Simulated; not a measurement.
**C3H6GaN: a spread of methods and bases**

Aim: run C3H6GaN under a spread of inputs, and see what each costs and gives.

Method: the settings change from run to run; program: unnamed code, Gaussian basis.

## (1) The relaxed structure

The structure was relaxed beforehand with PBE0-D4 in a triple-zeta def2 set.

SMILES `[CH3][Ga]([CH3])[C]#N`, 11 atoms, charge 0, spin multiplicity 1.

Atoms are counted from 1 here; the program's logs count them from 0.

Bond lengths: C1–Ga2 1.952 Å, C1–H6 1.090 Å, C1–H7 1.093 Å, C1–H8 1.093 Å, Ga2–C3 1.952 Å, Ga2–C4 1.971 Å, C3–H9 1.093 Å, C3–H10 1.090 Å, C3–H11 1.093 Å, C4–N5 1.154 Å. Angles: Ga2–C1–H6 112.5°, Ga2–C1–H7 109.7°, Ga2–C1–H8 109.6°, H6–C1–H7 109.0°, H6–C1–H8 108.9°, H7–C1–H8 107.0°, C1–Ga2–C3 131.5°, C1–Ga2–C4 114.2°, C3–Ga2–C4 114.2°, Ga2–C3–H9 109.7°, Ga2–C3–H10 112.5°, Ga2–C3–H11 109.6°, H9–C3–H10 109.0°, H9–C3–H11 107.0°, H10–C3–H11 108.9°, Ga2–C4–N5 180.0°.

## (2) wB97/cc-pVTZ-DK

Set apart from the defaults: density fitting with cc-pVTZ-jkfit.

The input, in.yaml:

```yaml
crystal:
  periodic: [false, false, false]
  atoms:
    - {symbol: C, position_ang: [-1.810449, 0.309873, 0.373915]}
    - {symbol: Ga, position_ang: [0.058938, 0.104914, -0.149644]}
    - {symbol: C, position_ang: [1.491083, -1.006632, 0.574342]}
    - {symbol: C, position_ang: [0.596764, 1.219766, -1.683016]}
    - {symbol: N, position_ang: [0.912333, 1.872750, -2.580726]}
    - {symbol: H, position_ang: [-2.076750, -0.316957, 1.224852]}
    - {symbol: H, position_ang: [-2.009040, 1.354612, 0.626482]}
    - {symbol: H, position_ang: [-2.457935, 0.056972, -0.469641]}
    - {symbol: H, position_ang: [2.324682, -0.373419, 0.888824]}
    - {symbol: H, position_ang: [1.164237, -1.608735, 1.422046]}
    - {symbol: H, position_ang: [1.871436, -1.670146, -0.206634]}
basis:
  gaussian: {orbitals: cc-pVTZ-DK, fitting: {mean_field: cc-pVTZ-jkfit}}
hamiltonian: {xc: {name: wB97}}
```

Command:

```sh
$ dft run in.yaml --threads 2 --pin off --events-out ev --progress --plain --max-ram 32768MiB --backend cpu
```

Standard output:

```text
Functional definition: wB97
  name "wB97"
  cite "Chai & Head-Gordon, J. Chem. Phys. 128, 084106 (2008) doi:10.1063/1.2834918"
  cite "Becke, J. Chem. Phys. 107, 8554 (1997) doi:10.1063/1.475007"
  parameter omega = 0.4/bohr
  parameter cx1 = 1.13116
  parameter cx2 = -2.74915
  parameter cx3 = 12.0900
  parameter cx4 = -5.71642
  parameter css1 = -2.55352
  parameter css2 = 11.8926
  parameter css3 = -26.9452
  parameter css4 = 17.0927
  parameter cos1 = 3.99051
  parameter cos2 = -17.0066
  parameter cos3 = 1.07292
  parameter cos4 = 8.88211
  # The coefficients of nought are those of the uniform gas.
  exchange = spin_sum(e_x_unif_sr(omega)*poly(b97_u_x, 1, cx1, cx2, cx3, cx4)) + exact_x_lr(omega)
  correlation = spin_sum(e_c_pw_same_spin*poly(b97_u_same, 1, css1, css2, css3, css4))
      + integral(e_c_pw_opposite_spin*poly(b97_u_opposite, 1, cos1, cos2, cos3, cos4))
703 factors; integrals over basis functions are off by at most 6.9e-1 eV
703 factors; integrals over basis functions are off by at most 1.1e-5 eV
mean field evaluation 1: about -57595.6796 eV, gradient 5.8e1 eV
mean field evaluation 2: about -57596.7454 eV, gradient 5.6e1 eV
mean field evaluation 4: about -57602.4863 eV, gradient 2.8e0 eV
mean field evaluation 8: about -57602.5092 eV, gradient 5.2e-2 eV
mean field -57602.50917837 eV, -2116.8531679221 hartree, gradient 8.6e-5 eV, S^2 0.000000; 0 other end points of the search recorded, 0 dependent functions left out
reference -57602.50916718 eV, -2116.8531675108 hartree; 31, 31 occupied and 216, 216 virtual orbitals, 703 factors
Total energy: -57602.50916718 eV, -2116.8531675108 hartree
Relativity: scalar
```

Run time: 11 s. Hardware: 2 threads of AMD EPYC 7R13, shared host; peak memory 0.72 GiB.

## (3) HSE06/STO-3G

Options: charge +1, multiplicity 2, atoms shaken by 0.03 Å.

The input, in.yaml:

```yaml
crystal:
  periodic: [false, false, false]
  atoms:
    - {symbol: C, position_ang: [-1.850313, 0.326311, 0.399475]}
    - {symbol: Ga, position_ang: [0.054619, 0.144442, -0.138045]}
    - {symbol: C, position_ang: [1.489828, -1.017795, 0.571352]}
    - {symbol: C, position_ang: [0.628405, 1.183554, -1.687607]}
    - {symbol: N, position_ang: [0.924042, 1.876315, -2.590311]}
    - {symbol: H, position_ang: [-2.086467, -0.310905, 1.226229]}
    - {symbol: H, position_ang: [-2.064576, 1.301555, 0.667685]}
    - {symbol: H, position_ang: [-2.391228, -0.030056, -0.457853]}
    - {symbol: H, position_ang: [2.323539, -0.359657, 0.892064]}
    - {symbol: H, position_ang: [1.123054, -1.613429, 1.398614]}
    - {symbol: H, position_ang: [1.850552, -1.604793, -0.128492]}
basis:
  gaussian: {orbitals: STO-3G}
total_charge: 1
magnetization: {spin_polarized: true, initial_magnetization: 1}
hamiltonian: {xc: {name: HSE06}}
```

The command is unchanged.

Standard output (excerpt; [...] marks lines left out):

```text
Functional definition: HSE06
  name "HSE06"
  cite "Heyd, Scuseria & Ernzerhof, J. Chem. Phys. 118, 8207 (2003) doi:10.1063/1.1564060"
  cite "Krukau, Vydrov, Izmaylov & Scuseria, J. Chem. Phys. 125, 224106 (2006) doi:10.1063/1.2404663"
  cite "Heyd & Scuseria, J. Chem. Phys. 120, 7274 (2004) doi:10.1063/1.1668634"
  cite "Ernzerhof & Perdew, J. Chem. Phys. 109, 3313 (1998) doi:10.1063/1.476928"
  cite "Perdew, Burke & Ernzerhof, Phys. Rev. Lett. 77, 3865 (1996) doi:10.1103/PhysRevLett.77.3865"
  parent pbe
[...]
  # The whole range is PBE's own exchange, as in plane waves. The composition of these papers is wPBEh.
[...]
538 factors; integrals over basis functions are off by at most 7.3e-5 eV
86 factors; integrals over basis functions are off by at most 1.9e-7 eV
[...]
mean field -56385.25587041 eV, -2072.1199339385 hartree, gradient 3.0e-6 eV, S^2 0.752020; 6 other end points of the search recorded, 0 dependent functions left out
reference -56385.25589710 eV, -2072.1199349193 hartree; 31, 30 occupied and 13, 14 virtual orbitals, 538 factors
Total energy: -56385.25589710 eV, -2072.1199349193 hartree
```

Run time: 10 s. Hardware: 2 threads of AMD EPYC 7R13, shared host.

⟨S²⟩ 0.752.

## (4) r2SCAN50/def2-mTZVP

This run has a grid of angular degree 23, the search for lower states set to off.

The input, in.yaml:

```yaml
crystal:
  periodic: [false, false, false]
  atoms:
    - {symbol: C, position_ang: [-1.810449, 0.309873, 0.373915]}
    - {symbol: Ga, position_ang: [0.058938, 0.104914, -0.149644]}
    - {symbol: C, position_ang: [1.491083, -1.006632, 0.574342]}
    - {symbol: C, position_ang: [0.596764, 1.219766, -1.683016]}
    - {symbol: N, position_ang: [0.912333, 1.872750, -2.580726]}
    - {symbol: H, position_ang: [-2.076750, -0.316957, 1.224852]}
    - {symbol: H, position_ang: [-2.009040, 1.354612, 0.626482]}
    - {symbol: H, position_ang: [-2.457935, 0.056972, -0.469641]}
    - {symbol: H, position_ang: [2.324682, -0.373419, 0.888824]}
    - {symbol: H, position_ang: [1.164237, -1.608735, 1.422046]}
    - {symbol: H, position_ang: [1.871436, -1.670146, -0.206634]}
basis:
  gaussian: {orbitals: def2-mTZVP, final_grid: {core_spheres: 8, valence_spheres: 7, degree: 23}}
hamiltonian: {xc: {name: r2SCAN50}}
scf: {lower_state_search: off}
```

Launched as before.

Standard output (excerpt; [...] marks lines left out):

```text
Functional definition: r2SCAN50
  name "r2SCAN50"
  cite "Bursch, Neugebauer, Ehlert & Grimme, J. Chem. Phys. 156, 134105 (2022) doi:10.1063/5.0086040"
  cite "Furness, Kaplan, Ning, Perdew & Sun, J. Phys. Chem. Lett. 11, 8208 (2020) doi:10.1021/acs.jpclett.0c02405"
  cite "Furness, Kaplan, Ning, Perdew & Sun, J. Phys. Chem. Lett. 11, 9248 (2020) doi:10.1021/acs.jpclett.0c03077"
  parent r2scan
[...]
1524 factors; their error is unknown
[...]
mean field -57072.55214336 eV, -2097.3776061034 hartree, gradient 3.3e-6 eV, S^2 0.000000; 0 other end points of the search recorded, 0 dependent functions left out
reference -57072.55214988 eV, -2097.3776063428 hartree; 31, 31 occupied and 99, 99 virtual orbitals, 1524 factors
Total energy: -57072.55214988 eV, -2097.3776063428 hartree
Checks for a lower state left out: stability, starts, cluster_reference, orbital_swaps, neighbouring_geometries, increment
```

It took 4 s on 2 threads of AMD EPYC 7R13, shared host.

## (5) HSE06/cc-pVTZ-DK

Set apart from the defaults: multiplicity 3, high accuracy, the search for lower states set to light.

in.yaml: that of step 4 with these lines changed.

```diff
@@ -15,4 +15,7 @@
 basis:
-  gaussian: {orbitals: def2-mTZVP, final_grid: {core_spheres: 8, valence_spheres: 7, degree: 23}}
-hamiltonian: {xc: {name: r2SCAN50}}
-scf: {lower_state_search: off}
+  gaussian: {orbitals: cc-pVTZ-DK}
+magnetization: {spin_polarized: true, initial_magnetization: 2}
+hamiltonian: {xc: {name: HSE06}}
+accuracy: high
+scf: {lower_state_search: light}
+output: {forces: true}
```

The command is unchanged.

Standard output:

```text
Functional definition: HSE06
  name "HSE06"
  cite "Heyd, Scuseria & Ernzerhof, J. Chem. Phys. 118, 8207 (2003) doi:10.1063/1.1564060"
  cite "Krukau, Vydrov, Izmaylov & Scuseria, J. Chem. Phys. 125, 224106 (2006) doi:10.1063/1.2404663"
  cite "Heyd & Scuseria, J. Chem. Phys. 120, 7274 (2004) doi:10.1063/1.1668634"
  cite "Ernzerhof & Perdew, J. Chem. Phys. 109, 3313 (1998) doi:10.1063/1.476928"
  cite "Perdew, Burke & Ernzerhof, Phys. Rev. Lett. 77, 3865 (1996) doi:10.1103/PhysRevLett.77.3865"
  parent pbe
  parameter a = 0.25
  parameter omega = 0.11/bohr
  # The whole range is PBE's own exchange, as in plane waves. The composition of these papers is wPBEh.
  exchange = pbe_x - a*pbe_x_sr(omega) + a*exact_x_sr(omega)
  correlation = pbe_c
4315 factors; integrals over basis functions are off by at most 2.1e-8 eV
124 factors; integrals over basis functions are off by at most 1.3e-9 eV
mean field evaluation 1: about -57564.0150 eV, gradient 5.8e1 eV
mean field evaluation 2: about -57426.8673 eV, gradient 1.3e2 eV
mean field evaluation 4: about -57579.8988 eV, gradient 7.5e0 eV
mean field evaluation 8: about -57580.2589 eV, gradient 1.1e0 eV
mean field evaluation 16: about -57580.3363 eV, gradient 5.6e-3 eV
mean field evaluation 32: about -57580.3363 eV, gradient 1.6e-7 eV
mean field evaluation 64: about -57579.6563 eV, gradient 1.4e0 eV
mean field -57580.33625173 eV, -2116.0383278974 hartree, gradient 5.9e-8 eV, S^2 2.013378; 7 other end points of the search recorded, 0 dependent functions left out
the calculation of the forces begins
reference -57580.33625646 eV, -2116.0383280713 hartree; 32, 30 occupied and 215, 217 virtual orbitals, 4315 factors
Total energy: -57580.33625646 eV, -2116.0383280713 hartree
Relativity: scalar
Atom 0 at    -1.810449     0.309873     0.373915 Å, force    -2.390348     0.061226     0.901351 eV/Å
Atom 1 at     0.058938     0.104914    -0.149644 Å, force     0.798589     1.656682    -2.278658 eV/Å
Atom 2 at     1.491083    -1.006632     0.574342 Å, force     1.669828    -1.558772     1.147156 eV/Å
Atom 3 at     0.596764     1.219766    -1.683016 Å, force    -0.785230    -1.627000     2.238791 eV/Å
Atom 4 at     0.912333     1.872750    -2.580726 Å, force     0.508367     1.052673    -1.448098 eV/Å
Atom 5 at    -2.076750    -0.316957     1.224852 Å, force     0.307720    -0.086344    -0.023039 eV/Å
Atom 6 at    -2.009040     1.354612     0.626482 Å, force     0.583828     0.044572     0.037174 eV/Å
Atom 7 at    -2.457935     0.056972    -0.469641 Å, force     0.478213    -0.257559    -0.217558 eV/Å
Atom 8 at     2.324682    -0.373419     0.888824 Å, force    -0.394284     0.434368    -0.022353 eV/Å
Atom 9 at     1.164237    -1.608735     1.422046 Å, force    -0.278239     0.147864    -0.058867 eV/Å
Atom 10 at     1.871436    -1.670146    -0.206634 Å, force    -0.498444     0.132292    -0.275898 eV/Å
Dipole moment:    -0.347124    -0.719325     0.989164 e Å
```

It took 2.1 min on 2 threads of AMD EPYC 7R13, shared host; peak memory 2.2 GiB.

Largest force 2.928 eV/Å, dipole 6.11 D, ⟨S²⟩ 2.013.

## (6) RPBE/cc-pVTZ

Set apart from the defaults: charge -1, multiplicity 2, D3(BJ) dispersion.

in.yaml: that of step 5 with these lines changed.

```diff
@@ -15,7 +15,5 @@
 basis:
-  gaussian: {orbitals: cc-pVTZ-DK}
-magnetization: {spin_polarized: true, initial_magnetization: 2}
-hamiltonian: {xc: {name: HSE06}}
-accuracy: high
-scf: {lower_state_search: light}
-output: {forces: true}
+  gaussian: {orbitals: cc-pVTZ}
+total_charge: -1
+magnetization: {spin_polarized: true, initial_magnetization: 1}
+hamiltonian: {xc: {name: RPBE}, dispersion: d3bj}
```

Launched as before.

Standard output:

```text
Functional definition: RPBE
  name "RPBE"
  cite "Hammer, Hansen & Nørskov, Phys. Rev. B 59, 7413 (1999) doi:10.1103/PhysRevB.59.7413"
  cite "Perdew, Burke & Ernzerhof, Phys. Rev. Lett. 77, 3865 (1996) doi:10.1103/PhysRevLett.77.3865"
  parameter kappa = 0.804
  parameter beta = 0.06672455060314922
  exchange = rpbe_x(kappa = kappa, mu = beta*pi^2/3)
  correlation = pbe_c(beta = beta)
1390 factors; their error is unknown
mean field evaluation 1: about -57061.4168 eV, gradient 6.1e1 eV
mean field evaluation 2: about -57005.2355 eV, gradient 1.1e2 eV
mean field evaluation 4: about -57077.3637 eV, gradient 9.4e0 eV
mean field evaluation 8: about -57077.7023 eV, gradient 2.4e-1 eV
mean field evaluation 16: about -57077.6795 eV, gradient 2.8e-3 eV
mean field -57077.67947491 eV, -2097.5660320623 hartree, gradient 7.4e-5 eV, S^2 0.753869; 1 other end points of the search recorded, 0 dependent functions left out
reference -57077.67952500 eV, -2097.5660339031 hartree; 32, 31 occupied and 215, 216 virtual orbitals, 1390 factors
Total energy: -57078.89909085 eV, -2097.6108521212 hartree
```

Run time: 16 s. Hardware: 2 threads of AMD EPYC 7R13, shared host.

⟨S²⟩ 0.754.

## (7) RPBE/ANO-RCC-VTZP

Options: multiplicity 3, D3(BJ) with three-body dispersion, relativity set to none.

in.yaml: that of step 6 with these lines changed.

```diff
@@ -15,5 +15,5 @@
 basis:
-  gaussian: {orbitals: cc-pVTZ}
-total_charge: -1
-magnetization: {spin_polarized: true, initial_magnetization: 1}
-hamiltonian: {xc: {name: RPBE}, dispersion: d3bj}
+  gaussian: {orbitals: ANO-RCC-VTZP}
+magnetization: {spin_polarized: true, initial_magnetization: 2}
+hamiltonian: {xc: {name: RPBE}, dispersion: d3bjatm, pseudopotentials: {relativity: none}}
+output: {forces: true}
```

Same command.

Standard output (excerpt; [...] marks lines left out):

```text
Functional definition: RPBE
  name "RPBE"
  cite "Hammer, Hansen & Nørskov, Phys. Rev. B 59, 7413 (1999) doi:10.1103/PhysRevB.59.7413"
  cite "Perdew, Burke & Ernzerhof, Phys. Rev. Lett. 77, 3865 (1996) doi:10.1103/PhysRevLett.77.3865"
[...]
1652 factors; their error is unknown
[...]
mean field -56775.22370771 eV, -2086.4509876296 hartree, gradient 1.1e-5 eV, S^2 2.005182; 8 other end points of the search recorded, 0 dependent functions left out
[...]
reference -56775.22378037 eV, -2086.4509902996 hartree; 32, 30 occupied and 215, 217 virtual orbitals, 1652 factors
WARN: the results are in doubt because the basis set is contracted for relativity, which is off
Total energy: -56776.44301398 eV, -2086.4957963083 hartree
Atom 0 at    -1.810449     0.309873     0.373915 Å, force    -1.587025     0.073393     0.558665 eV/Å
Atom 1 at     0.058938     0.104914    -0.149644 Å, force     0.652689     1.352623    -1.860483 eV/Å
Atom 2 at     1.491083    -1.006632     0.574342 Å, force     1.134771    -1.012929     0.723344 eV/Å
Atom 3 at     0.596764     1.219766    -1.683016 Å, force    -1.422746    -2.945035     4.051161 eV/Å
Atom 4 at     0.912333     1.872750    -2.580726 Å, force     1.122404     2.322789    -3.194440 eV/Å
Atom 5 at    -2.076750    -0.316957     1.224852 Å, force     0.212057    -0.201097     0.151963 eV/Å
Atom 6 at    -2.009040     1.354612     0.626482 Å, force     0.477960     0.226341     0.102621 eV/Å
Atom 7 at    -2.457935     0.056972    -0.469641 Å, force     0.296983    -0.294634    -0.337133 eV/Å
Atom 8 at     2.324682    -0.373419     0.888824 Å, force    -0.200093     0.496428     0.061269 eV/Å
Atom 9 at     1.164237    -1.608735     1.422046 Å, force    -0.306010     0.006188     0.120377 eV/Å
Atom 10 at     1.871436    -1.670146    -0.206634 Å, force    -0.380990    -0.024066    -0.377344 eV/Å
Dipole moment:    -0.307501    -0.636856     0.875881 e Å
In doubt: the basis set is contracted for relativity, which is off
```

Wall time 74 s (2 threads of AMD EPYC 7R13, shared host); peak memory 1.2 GiB.

Largest force 5.207 eV/Å, dipole 5.41 D, ⟨S²⟩ 2.005. The log holds a warning on this run.

## (8) CAM-B3LYP/def2-TZVPD

Options: coordinates scaled by 1.25, a grid of angular degree 47, high accuracy.

The input, in.yaml:

```yaml
crystal:
  periodic: [false, false, false]
  atoms:
    - {symbol: C, position_ang: [-2.263061, 0.387341, 0.467394]}
    - {symbol: Ga, position_ang: [0.073673, 0.131143, -0.187055]}
    - {symbol: C, position_ang: [1.863853, -1.258290, 0.717928]}
    - {symbol: C, position_ang: [0.745955, 1.524708, -2.103770]}
    - {symbol: N, position_ang: [1.140417, 2.340938, -3.225907]}
    - {symbol: H, position_ang: [-2.595938, -0.396196, 1.531064]}
    - {symbol: H, position_ang: [-2.511300, 1.693265, 0.783103]}
    - {symbol: H, position_ang: [-3.072419, 0.071215, -0.587051]}
    - {symbol: H, position_ang: [2.905853, -0.466773, 1.111031]}
    - {symbol: H, position_ang: [1.455297, -2.010919, 1.777557]}
    - {symbol: H, position_ang: [2.339295, -2.087682, -0.258293]}
basis:
  gaussian: {orbitals: def2-TZVPD, final_grid: {core_spheres: 20, valence_spheres: 16, degree: 47}}
hamiltonian: {xc: {name: CAM-B3LYP}}
accuracy: high
output: {forces: true}
```

Launched as before.

Standard output (excerpt; [...] marks lines left out):

```text
Functional definition: CAM-B3LYP
  name "CAM-B3LYP"
  cite "Yanai, Tew & Handy, Chem. Phys. Lett. 393, 51 (2004) doi:10.1016/j.cplett.2004.06.011"
  cite "Iikura, Tsuneda, Yanai & Hirao, J. Chem. Phys. 115, 3540 (2001) doi:10.1063/1.1383587"
  cite "Becke, Phys. Rev. A 38, 3098 (1988) doi:10.1103/PhysRevA.38.3098"
  cite "Lee, Yang & Parr, Phys. Rev. B 37, 785 (1988) doi:10.1103/PhysRevB.37.785"
  cite "Vosko, Wilk & Nusair, Can. J. Phys. 58, 1200 (1980) doi:10.1139/p80-159"
[...]
  # Exact exchange under (alpha + beta erf(omega r))/r, Becke's under what is left of 1/r.
[...]
4273 factors; integrals over basis functions are off by at most 5.4e-8 eV
905 factors; integrals over basis functions are off by at most 1.4e-8 eV
[...]
Atom 1 at     0.073673     0.131143    -0.187055 Å, force    -0.036154    -0.075171     0.106149 eV/Å
Atom 2 at     1.863853    -1.258290     0.717928 Å, force     1.918228    -1.123098     0.532715 eV/Å
Atom 3 at     0.745955     1.524708    -2.103770 Å, force     3.375359     6.981700    -9.597578 eV/Å
Atom 4 at     1.140417     2.340938    -3.225907 Å, force    -4.051842    -8.383975    11.526100 eV/Å
Atom 5 at    -2.595938    -0.396196     1.531064 Å, force     1.270899     2.616911    -3.617453 eV/Å
Atom 6 at    -2.511300     1.693265     0.783103 Å, force     0.946356    -4.411415    -1.060904 eV/Å
Atom 7 at    -3.072419     0.071215    -0.587051 Å, force     2.825447     1.022194     3.528672 eV/Å
Atom 8 at     2.905853    -0.466773     1.111031 Å, force    -3.598177    -2.599610    -1.333624 eV/Å
Atom 9 at     1.455297    -2.010919     1.777557 Å, force     1.256768     2.620167    -3.620161 eV/Å
Atom 10 at     2.339295    -2.087682    -0.258293 Å, force    -1.699740     2.829831     3.253237 eV/Å
Dipole moment:    -0.410208    -0.849894     1.168674 e Å
```

It took 53 s on 2 threads of AMD EPYC 7R13, shared host; peak memory 2.3 GiB.

Largest force 14.818 eV/Å, dipole 7.22 D.

(Continued in part 2 of 2.)
